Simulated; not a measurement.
# Ionisation energy and size from Sc to Zn

Aim: how ionisation energy and size change along these elements, and how far this level of theory lands from NIST. Each species and its ion are run in their NIST ground configurations.

Program: a radial shooting solver on a logarithmic mesh, Libxc functionals. Level of theory: scalar-relativistic Kohn-Sham, r2SCAN, spin-polarised, spherical densities, finite nucleus; open shells are filled with parallel spins first. These are calculated values, not measurements, unless marked.

**The experiment to reproduce.**

NIST Atomic Spectra Database reports: ionisation energy of Sc 6.56149 eV; ionisation energy of Ti 6.82812 eV; ionisation energy of V 6.74619 eV; ionisation energy of Cr 6.76651 eV; ionisation energy of Mn 7.43404 eV; ionisation energy of Fe 7.90247 eV; ionisation energy of Co 7.88101 eV; ionisation energy of Ni 7.63988 eV.

The runs below are set against these values where they give the same quantity.

## 1. Starting point

* species: Sc, Ti, V, Cr, Mn, Fe, Co, Ni, Cu, Zn
* runs: 20, each species and its next ion

In the logs a row gives level, spin channel, occupation and eigenvalue; Etot, Ekin, Encl (electron-nucleus), Eh (Hartree) and Exc are energies, all in hartree; err is the last residual, it the number of iterations.

## 2. Sc, [Ar] 3d1 4s2

Settings of this run:

```text
Z 21
configuration [Ar] 3d1 4s2
relativity scalar-relativistic
functional r2scan,r2scan
spin polarised
nucleus finite rms 3.5459 fm
c 137.035999084
```

Log:

```text
1s      1   1.0000        -162.29886064
2s      1   1.0000         -17.69732257
2p      1   3.0000         -14.44421558
3s      1   1.0000          -2.11533417
3p      1   3.0000          -1.29273981
3d      1   1.0000          -0.12561822
4s      1   1.0000          -0.16384059
1s      2   1.0000        -162.29930614
2s      2   1.0000         -17.68748024
2p      2   3.0000         -14.43660994
3s      2   1.0000          -2.07811401
3p      2   3.0000          -1.25470069
3d      2   0.0000          -0.09018051
4s      2   1.0000          -0.15028920
Etot -764.2433658485086
Ekin 770.0699589677105
Encl -1815.1062253935904
Eh 319.8513823568743
Exc -39.05848177950287
err 9.928572160321734e-07
it 15
```

3d up is the highest filled level (-3.418 eV).

From the orbitals of this run (lengths in bohr):

```csv
level,occupation,energy (eV),<r>,outermost maximum (interpolated),90 % within,nodes
3s up,1,-57.561,1.076,0.926,1.61,2
3s down,1,-56.548,1.075,0.926,1.61,2
3p up,3,-35.177,1.169,0.969,1.80,1
3p down,3,-34.142,1.168,0.969,1.80,1
4s up,1,-4.458,3.686,3.11,5.50,3
4s down,1,-4.090,3.859,3.22,5.78,3
3d up,1,-3.418,1.838,1.10,3.32,0
3d down,0,-2.454,1.984,1.10,3.72,0
```

The radial density on a logarithmic grid:

```csv
r (bohr),4πr²ρ (e/bohr)
0.00239,0.4350
0.00360,0.9262
0.00541,1.922
0.00814,3.840
0.0122,7.243
0.0184,12.54
0.0279,19.22
0.0420,24.23
0.0631,23.86
0.0949,19.28
0.143,19.61
0.215,25.85
0.323,21.83
0.485,9.210
0.730,7.733
1.10,8.282
1.66,3.196
2.50,0.9958
3.76,0.6508
5.66,0.1898
8.51,0.01264
```

## 3. Sc⁺, [Ar] 3d1 4s1

Input: that of step 2 with these lines changed.

```diff
@@ -1,3 +1,3 @@
 Z 21
-configuration [Ar] 3d1 4s2
+configuration [Ar] 3d1 4s1
 relativity scalar-relativistic
```

Log:

```text
1s      1   1.0000        -162.55664364
2s      1   1.0000         -17.95216584
2p      1   3.0000         -14.69934737
3s      1   1.0000          -2.37088827
3p      1   3.0000          -1.54825915
3d      1   1.0000          -0.37580498
4s      1   1.0000          -0.38301881
1s      2   1.0000        -162.55582433
2s      2   1.0000         -17.94065987
2p      2   3.0000         -14.69000793
3s      2   1.0000          -2.32844674
3p      2   3.0000          -1.50434185
3d      2   0.0000          -0.31153093
4s      2   0.0000          -0.27628061
Etot -764.0160694463573
Ekin 769.8615973667243
Encl -1809.6398565395245
Eh 314.69400643943004
Exc -38.93181671298708
err 6.066955719677769e-07
it 15
```

E(Sc⁺) − E(Sc) = 6.185 eV.

## 4. Ti, [Ar] 3d2 4s2

Settings of this run:

```text
Z 22
configuration [Ar] 3d2 4s2
relativity scalar-relativistic
functional r2scan,r2scan
spin polarised
nucleus finite rms 3.5921 fm
c 137.035999084
```

Log:

```text
1s      1   1.0000        -179.66339516
2s      1   1.0000         -20.01374515
2p      1   3.0000         -16.51314348
3s      1   1.0000          -2.41931720
3p      1   3.0000          -1.50729859
3d      1   2.0000          -0.18006015
4s      1   1.0000          -0.17858545
1s      2   1.0000        -179.66413009
2s      2   1.0000         -19.98825026
2p      2   3.0000         -16.49347304
3s      2   1.0000          -2.33643599
3p      2   3.0000          -1.42363049
3d      2   0.0000          -0.10337032
4s      2   1.0000          -0.15592475
Etot -853.7745267754523
Ekin 860.9844515101746
Encl -2029.5098743030735
Eh 356.88661322264477
Exc -42.135717205198034
err 8.75828435193989e-07
it 16
```

The top filled level is 4s down, -4.243 eV.

## 5. Ti⁺, [Ar] 3d2 4s1

Input: that of step 4 with these lines changed.

```diff
@@ -1,3 +1,3 @@
 Z 22
-configuration [Ar] 3d2 4s2
+configuration [Ar] 3d2 4s1
 relativity scalar-relativistic
```

Log:

```text
1s      1   1.0000        -179.93162739
2s      1   1.0000         -20.27863005
2p      1   3.0000         -16.77831793
3s      1   1.0000          -2.68584285
3p      1   3.0000          -1.77396740
3d      1   2.0000          -0.44335544
4s      1   1.0000          -0.41022943
1s      2   1.0000        -179.93110196
2s      2   1.0000         -20.25130067
2p      2   3.0000         -16.75679730
3s      2   1.0000          -2.59757541
3p      2   3.0000          -1.68417703
3d      2   0.0000          -0.33702149
4s      2   0.0000          -0.27796426
Etot -853.538382615522
Ekin 860.7687283689055
Encl -2023.5471430510997
Eh 351.2492021062693
Exc -42.00917003959717
err 2.0188549665541185e-06
it 14
```

E(Ti⁺) − E(Ti) = 6.426 eV.

## 6. V, [Ar] 3d3 4s2

Settings of this run:

```text
Z 23
configuration [Ar] 3d3 4s2
relativity scalar-relativistic
functional r2scan,r2scan
spin polarised
nucleus finite rms 3.6002 fm
c 137.035999084
```

Log:

```text
1s      1   1.0000        -197.91237558
2s      1   1.0000         -22.44231327
2p      1   3.0000         -18.68622042
3s      1   1.0000          -2.72289121
3p      1   3.0000          -1.71910007
3d      1   3.0000          -0.22952730
4s      1   1.0000          -0.19059865
1s      2   1.0000        -197.91330709
2s      2   1.0000         -22.39632628
2p      2   3.0000         -18.65089885
3s      2   1.0000          -2.58942756
3p      2   3.0000          -1.58527222
3d      2   0.0000          -0.10812918
4s      2   1.0000          -0.16031135
Etot -949.2641463987003
Ekin 958.0861658691001
Encl -2259.2573824057745
Eh 397.29555731609594
Exc -45.388487178121885
err 1.665072936873071e-06
it 18
```

Highest occupied level: 4s down at -4.362 eV.

## 7. V⁺, [Ar] 3d4

Input: that of step 6 with these lines changed.

```diff
@@ -1,3 +1,3 @@
 Z 23
-configuration [Ar] 3d3 4s2
+configuration [Ar] 3d4
 relativity scalar-relativistic
```

Log:

```text
1s      1   1.0000        -198.00025700
2s      1   1.0000         -22.50323102
2p      1   3.0000         -18.74849664
3s      1   1.0000          -2.81861041
3p      1   3.0000          -1.82351556
3d      1   4.0000          -0.36137607
1s      2   1.0000        -198.00204570
2s      2   1.0000         -22.45007988
2p      2   3.0000         -18.70794925
3s      2   1.0000          -2.65984657
3p      2   3.0000          -1.66291101
3d      2   0.0000          -0.19629505
Etot -949.0600723910584
Ekin 957.8831457511386
Encl -2256.809911577214
Eh 395.3815464113535
Exc -45.514852976336805
err 2.076184970451155e-06
it 13
```

E(V⁺) − E(V) = 5.553 eV.

## 8. Cr, [Ar] 3d5 4s1

Settings of this run:

```text
Z 24
configuration [Ar] 3d5 4s1
relativity scalar-relativistic
functional r2scan,r2scan
spin polarised
nucleus finite rms 3.6452 fm
c 137.035999084
```

Log:

```text
1s      1   1.0000        -216.87462722
2s      1   1.0000         -24.79239073
2p      1   3.0000         -20.77327457
3s      1   1.0000          -2.85742136
3p      1   3.0000          -1.76560878
3d      1   5.0000          -0.14225303
4s      1   1.0000          -0.17343455
1s      2   1.0000        -216.87534688
2s      2   1.0000         -24.71699532
2p      2   3.0000         -20.71550830
3s      2   1.0000          -2.65072932
3p      2   3.0000          -1.55746880
3d      2   0.0000           0.00035664
4s      2   0.0000          -0.03083682
Etot -1050.9591899363018
Ekin 1061.6430636672546
Encl -2508.799016199144
Eh 445.30657503353007
Exc -49.10981243794267
err 6.110263198647884e-07
it 14
```

The top filled level is 3d up, -3.871 eV.

## 9. Cr⁺, [Ar] 3d5

Input: that of step 8 with these lines changed.

```diff
@@ -1,3 +1,3 @@
 Z 24
-configuration [Ar] 3d5 4s1
+configuration [Ar] 3d5
 relativity scalar-relativistic
```

Log:

```text
1s      1   1.0000        -217.13849760
2s      1   1.0000         -25.04685394
2p      1   3.0000         -21.02809609
3s      1   1.0000          -3.12330775
3p      1   3.0000          -2.03317900
3d      1   5.0000          -0.40421809
1s      2   1.0000        -217.14044615
2s      2   1.0000         -24.96940766
2p      2   3.0000         -20.96912279
3s      2   1.0000          -2.91133134
3p      2   3.0000          -1.82017067
3d      2   0.0000          -0.19410833
Etot -1050.6888924792963
Ekin 1061.376892731797
Encl -2502.2557104219327
Eh 439.16634135814746
Exc -48.976416147308086
err 8.454306462036494e-07
it 14
```

Ionisation energy of Cr: 7.355 eV.

## 10. Mn, [Ar] 3d5 4s2

Settings of this run:

```text
Z 25
configuration [Ar] 3d5 4s2
relativity scalar-relativistic
functional r2scan,r2scan
spin polarised
nucleus finite rms 3.7057 fm
c 137.035999084
```

Log:

```text
1s      1   1.0000        -237.09458431
2s      1   1.0000         -27.65992524
2p      1   3.0000         -23.36639983
3s      1   1.0000          -3.34424004
3p      1   3.0000          -2.14780435
3d      1   5.0000          -0.31998431
4s      1   1.0000          -0.21163056
1s      2   1.0000        -237.09571849
2s      2   1.0000         -27.56125890
2p      2   3.0000         -23.29117592
3s      2   1.0000          -3.09932379
3p      2   3.0000          -1.90384134
3d      2   0.0000          -0.10063087
4s      2   1.0000          -0.16744605
Etot -1158.74196682563
Ekin 1171.572696956908
Encl -2766.3909601823552
Eh 488.50263801806614
Exc -52.42634161824899
err 2.2027473864979777e-06
it 15
```

The top filled level is 4s down, -4.556 eV.

## 11. Mn⁺, [Ar] 3d5 4s1

Input: that of step 10 with these lines changed.

```diff
@@ -1,3 +1,3 @@
 Z 25
-configuration [Ar] 3d5 4s2
+configuration [Ar] 3d5 4s1
 relativity scalar-relativistic
```

Log:

```text
1s      1   1.0000        -237.39377194
2s      1   1.0000         -27.95570816
2p      1   3.0000         -23.66244407
3s      1   1.0000          -3.64203381
3p      1   3.0000          -2.44582640
3d      1   5.0000          -0.61661408
4s      1   1.0000          -0.47387444
1s      2   1.0000        -237.39368477
2s      2   1.0000         -27.85523834
2p      2   3.0000         -23.58544700
3s      2   1.0000          -3.39244024
3p      2   3.0000          -2.19620230
3d      2   0.0000          -0.36470275
4s      2   0.0000          -0.29492768
Etot -1158.4867073990958
Ekin 1171.3401761013874
Encl -2758.8389424483057
Eh 481.3092386791777
Exc -52.2971797313554
err 1.1992388883980739e-06
it 14
```

E(Mn⁺) − E(Mn) = 6.946 eV.

## 12. Fe, [Ar] 3d6 4s2

Settings of this run:

```text
Z 26
configuration [Ar] 3d6 4s2
relativity scalar-relativistic
functional r2scan,r2scan
spin polarised
nucleus finite rms 3.7377 fm
c 137.035999084
```

Log:

```text
1s      1   1.0000        -258.08000501
2s      1   1.0000         -30.48055422
2p      1   3.0000         -25.90811743
3s      1   1.0000          -3.65412577
3p      1   3.0000          -2.35545894
3d      1   5.0000          -0.34849769
4s      1   1.0000          -0.21536016
1s      2   1.0000        -258.08070389
2s      2   1.0000         -30.39110520
2p      2   3.0000         -25.84008418
3s      2   1.0000          -3.44954509
3p      2   3.0000          -2.15218378
3d      2   1.0000          -0.16540794
4s      2   1.0000          -0.18556358
Etot -1272.8117836712206
Ekin 1288.0712182851762
Encl -3043.6497051461583
Eh 538.704712632814
Exc -55.93800944305234
err 2.4698505153330225e-06
it 15
```

Highest occupied level: 3d down at -4.501 eV.

## 13. Fe⁺, [Ar] 3d6 4s1

Input: that of step 12 with these lines changed.

```diff
@@ -1,3 +1,3 @@
 Z 26
-configuration [Ar] 3d6 4s2
+configuration [Ar] 3d6 4s1
 relativity scalar-relativistic
```

Log:

```text
1s      1   1.0000        -258.38833110
2s      1   1.0000         -30.78296137
2p      1   3.0000         -26.21110440
3s      1   1.0000          -3.95992899
3p      1   3.0000          -2.66189379
3d      1   5.0000          -0.65499042
4s      1   1.0000          -0.49220582
1s      2   1.0000        -258.38763665
2s      2   1.0000         -30.69348635
2p      2   3.0000         -26.14260547
3s      2   1.0000          -3.75404969
3p      2   3.0000          -2.45661310
3d      2   1.0000          -0.45686187
4s      2   0.0000          -0.36493470
Etot -1272.5305665764577
Ekin 1287.8104801974532
Encl -3035.5314474818842
Eh 530.9828195092306
Exc -55.79241880125703
err 1.6182529625494295e-06
it 14
```

E(Fe⁺) − E(Fe) = 7.652 eV.

## 14. Co, [Ar] 3d7 4s2

Settings of this run:

```text
Z 27
configuration [Ar] 3d7 4s2
relativity scalar-relativistic
functional r2scan,r2scan
spin polarised
nucleus finite rms 3.7875 fm
c 137.035999084
```

Log:

```text
1s      1   1.0000        -279.96719172
2s      1   1.0000         -33.41684094
2p      1   3.0000         -28.55595835
3s      1   1.0000          -3.96119133
3p      1   3.0000          -2.55706777
3d      1   5.0000          -0.36648245
4s      1   1.0000          -0.21858712
1s      2   1.0000        -279.96759864
2s      2   1.0000         -33.34299508
2p      2   3.0000         -28.49989122
3s      2   1.0000          -3.80263685
3p      2   3.0000          -2.39986808
3d      2   2.0000          -0.22473091
4s      2   1.0000          -0.19857530
Etot -1393.445706546371
Ekin 1411.468494740162
Encl -3338.096369172711
Eh 592.8084112451305
Exc -59.62624335895238
err 1.4060031711316549e-06
it 15
```

4s down is the highest filled level (-5.404 eV).

## 15. Co⁺, [Ar] 3d8

Input: that of step 14 with these lines changed.

```diff
@@ -1,3 +1,3 @@
 Z 27
-configuration [Ar] 3d7 4s2
+configuration [Ar] 3d8
 relativity scalar-relativistic
```

Log:

```text
1s      1   1.0000        -280.08549751
2s      1   1.0000         -33.49129756
2p      1   3.0000         -28.63599732
3s      1   1.0000          -4.04675963
3p      1   3.0000          -2.64979617
3d      1   5.0000          -0.48485550
1s      2   1.0000        -280.08591783
2s      2   1.0000         -33.44533837
2p      2   3.0000         -28.60111755
3s      2   1.0000          -3.94680100
3p      2   3.0000          -2.55079797
3d      2   3.0000          -0.39768668
Etot -1393.1553143092692
Ekin 1411.1605738086387
Encl -3334.363039269274
Eh 589.6951486459099
Exc -59.64799749454376
err 2.389235182407783e-07
it 15
```

Ionisation energy of Co: 7.902 eV.

## 16. Ni, [Ar] 3d8 4s2

Settings of this run:

```text
Z 28
configuration [Ar] 3d8 4s2
relativity scalar-relativistic
functional r2scan,r2scan
spin polarised
nucleus finite rms 3.7757 fm
c 137.035999084
```

Log:

```text
1s      1   1.0000        -302.76451166
2s      1   1.0000         -36.47489592
2p      1   3.0000         -31.31514906
3s      1   1.0000          -4.27080190
3p      1   3.0000          -2.75750828
3d      1   5.0000          -0.37753565
4s      1   1.0000          -0.22178954
1s      2   1.0000        -302.76472173
2s      2   1.0000         -36.42146448
2p      2   3.0000         -31.27466591
3s      2   1.0000          -4.16218364
3p      2   3.0000          -2.64994387
3d      2   3.0000          -0.28030942
4s      2   1.0000          -0.20955315
Etot -1520.8006901935703
Ekin 1541.9526729487152
Encl -3650.131486685038
Eh 650.8734815452702
Exc -63.49535800251785
err 1.774355531319151e-06
it 15
```

Highest occupied level: 4s down at -5.702 eV.

## 17. Ni⁺, [Ar] 3d9

Input: that of step 16 with these lines changed.

```diff
@@ -1,3 +1,3 @@
 Z 28
-configuration [Ar] 3d8 4s2
+configuration [Ar] 3d9
 relativity scalar-relativistic
```

Log:

```text
1s      1   1.0000        -302.88022040
2s      1   1.0000         -36.54590930
2p      1   3.0000         -31.39193558
3s      1   1.0000          -4.35513477
3p      1   3.0000          -2.84893595
3d      1   5.0000          -0.49536303
1s      2   1.0000        -302.88039409
2s      2   1.0000         -36.52075338
2p      2   3.0000         -31.37289134
3s      2   1.0000          -4.30345312
3p      2   3.0000          -2.79780496
3d      2   4.0000          -0.45025297
Etot -1520.543752890981
Ekin 1541.6781652240988
Encl -3646.3175680061013
Eh 647.6562113073156
Exc -63.56056141629422
err 6.933701544662138e-07
it 15
```

Ionisation energy of Ni: 6.992 eV.

## 18. Cu, [Ar] 3d10 4s1

Settings of this run:

```text
Z 29
configuration [Ar] 3d10 4s1
relativity scalar-relativistic
functional r2scan,r2scan
spin polarised
nucleus finite rms 3.8823 fm
c 137.035999084
```

Log:

```text
1s      1   1.0000        -326.27440258
2s      1   1.0000         -39.41677910
2p      1   3.0000         -33.95272017
3s      1   1.0000          -4.34961162
3p      1   3.0000          -2.72907054
3d      1   5.0000          -0.18591322
4s      1   1.0000          -0.19486080
1s      2   1.0000        -326.27331040
2s      2   1.0000         -39.41952483
2p      2   3.0000         -33.95447712
3s      2   1.0000          -4.35316191
3p      2   3.0000          -2.73205668
3d      2   5.0000          -0.18053436
4s      2   0.0000          -0.12922801
Etot -1655.1115448579067
Ekin 1679.764418592036
Encl -3985.7385745963084
Eh 718.6761553966327
Exc -67.8135442502672
err 9.750243444630786e-07
it 17
```

Highest occupied level: 3d down at -4.913 eV.

## 19. Cu⁺, [Ar] 3d10

Input: that of step 18 with these lines changed.

```diff
@@ -1,3 +1,3 @@
 Z 29
-configuration [Ar] 3d10 4s1
+configuration [Ar] 3d10
 relativity scalar-relativistic
```

Log:

```text
1s      1   1.0000        -326.59187217
2s      1   1.0000         -39.72672762
2p      1   3.0000         -34.26282264
3s      1   1.0000          -4.66892888
3p      1   3.0000          -3.04943974
3d      1   5.0000          -0.50093958
1s      2   1.0000        -326.59187217
2s      2   1.0000         -39.72672762
2p      2   3.0000         -34.26282264
3s      2   1.0000          -4.66892888
3p      2   3.0000          -3.04943974
3d      2   5.0000          -0.50093958
Etot -1654.8081187438115
Ekin 1679.4679039330667
Encl -3976.2922186103583
Eh 709.6736815584347
Exc -67.65748562495466
err 1.169967530085013e-07
it 15
```

Ionisation energy of Cu: 8.257 eV.

## 20. Zn, [Ar] 3d10 4s2

Settings of this run:

```text
Z 30
configuration [Ar] 3d10 4s2
relativity scalar-relativistic
functional r2scan,r2scan
spin polarised
nucleus finite rms 3.9283 fm
c 137.035999084
```

Log:

```text
1s      1   1.0000        -351.11393532
2s      1   1.0000         -42.96982886
2p      1   3.0000         -37.17773615
3s      1   1.0000          -4.90686349
3p      1   3.0000          -3.16281542
3d      1   5.0000          -0.38444420
4s      1   1.0000          -0.22858135
1s      2   1.0000        -351.11393532
2s      2   1.0000         -42.96982886
2p      2   3.0000         -37.17773615
3s      2   1.0000          -4.90686349
3p      2   3.0000          -3.16281542
3d      2   5.0000          -0.38444420
4s      2   1.0000          -0.22858135
Etot -1796.2985742675783
Ekin 1824.933827858062
Encl -4328.764938729206
Eh 779.3259984597682
Exc -71.7934618562024
err 1.4423966187092408e-07
it 16
```

Highest occupied level: 4s at -6.220 eV.

## 21. Zn⁺, [Ar] 3d10 4s1

Input: that of step 20 with these lines changed.

```diff
@@ -1,3 +1,3 @@
 Z 30
-configuration [Ar] 3d10 4s2
+configuration [Ar] 3d10 4s1
 relativity scalar-relativistic
```

Log:

```text
1s      1   1.0000        -351.46719795
2s      1   1.0000         -43.31409876
2p      1   3.0000         -37.52292451
3s      1   1.0000          -5.25818200
3p      1   3.0000          -3.51511403
3d      1   5.0000          -0.73793218
4s      1   1.0000          -0.54653953
1s      2   1.0000        -351.46549498
2s      2   1.0000         -43.31555872
2p      2   3.0000         -37.52351951
3s      2   1.0000          -5.25856366
3p      2   3.0000          -3.51481706
3d      2   5.0000          -0.73008913
4s      2   0.0000          -0.46186320
Etot -1795.9527171553343
Ekin 1824.602946184055
Encl -4317.990805349002
Eh 769.044646952161
Exc -71.60950494254891
err 1.7607424471695456e-06
it 15
```

E(Zn⁺) − E(Zn) = 9.411 eV.

## 22. Summary of results

```csv
species,configuration,Δ-SCF (eV),NIST (eV),−ε(HOMO) (eV),its level,widest level,its <r> (bohr)
Sc,[Ar] 3d1 4s2,6.185,6.561 (exp.),3.418,3d,4s,3.86
Ti,[Ar] 3d2 4s2,6.426,6.828 (exp.),4.243,4s,4s,3.71
V,[Ar] 3d3 4s2,5.553,6.746 (exp.),4.362,4s,4s,3.59
Cr,[Ar] 3d5 4s1,7.355,6.767 (exp.),3.871,3d,4s,3.28
Mn,[Ar] 3d5 4s2,6.946,7.434 (exp.),4.556,4s,4s,3.40
Fe,[Ar] 3d6 4s2,7.652,7.902 (exp.),4.501,3d,4s,3.16
Co,[Ar] 3d7 4s2,7.902,7.881 (exp.),5.404,4s,4s,2.99
Ni,[Ar] 3d8 4s2,6.992,7.640 (exp.),5.702,4s,4s,2.86
Cu,[Ar] 3d10 4s1,8.257,7.726 (exp.),4.913,3d,4s,2.90
Zn,[Ar] 3d10 4s2,9.411,9.394 (exp.),6.220,4s,4s,2.65
```

**Reading.** Reference values: NIST Atomic Spectra Database, measured. By these runs, which need not match the measured order, Zn holds its electron most tightly (9.411 eV) and V least (5.553 eV); the widest outer orbital is the 4s of Sc. The Δ-SCF values miss the measured or semi-empirical entries by -3.2 % in the signed mean; the largest miss is -17.7 % (V). For Sc, Cr, Fe, Cu the highest level isn't the widest one, so −ε(HOMO) and <r> belong to different orbitals, and Δ-SCF follows the ion's typed configuration. Open shells are spherical and high-spin; term and fine-structure splittings are not resolved.

Run times: 20 timed runs behind this took 0.13 to 0.22 s of wall time each (median 0.17 s), on one thread (processor not recorded).
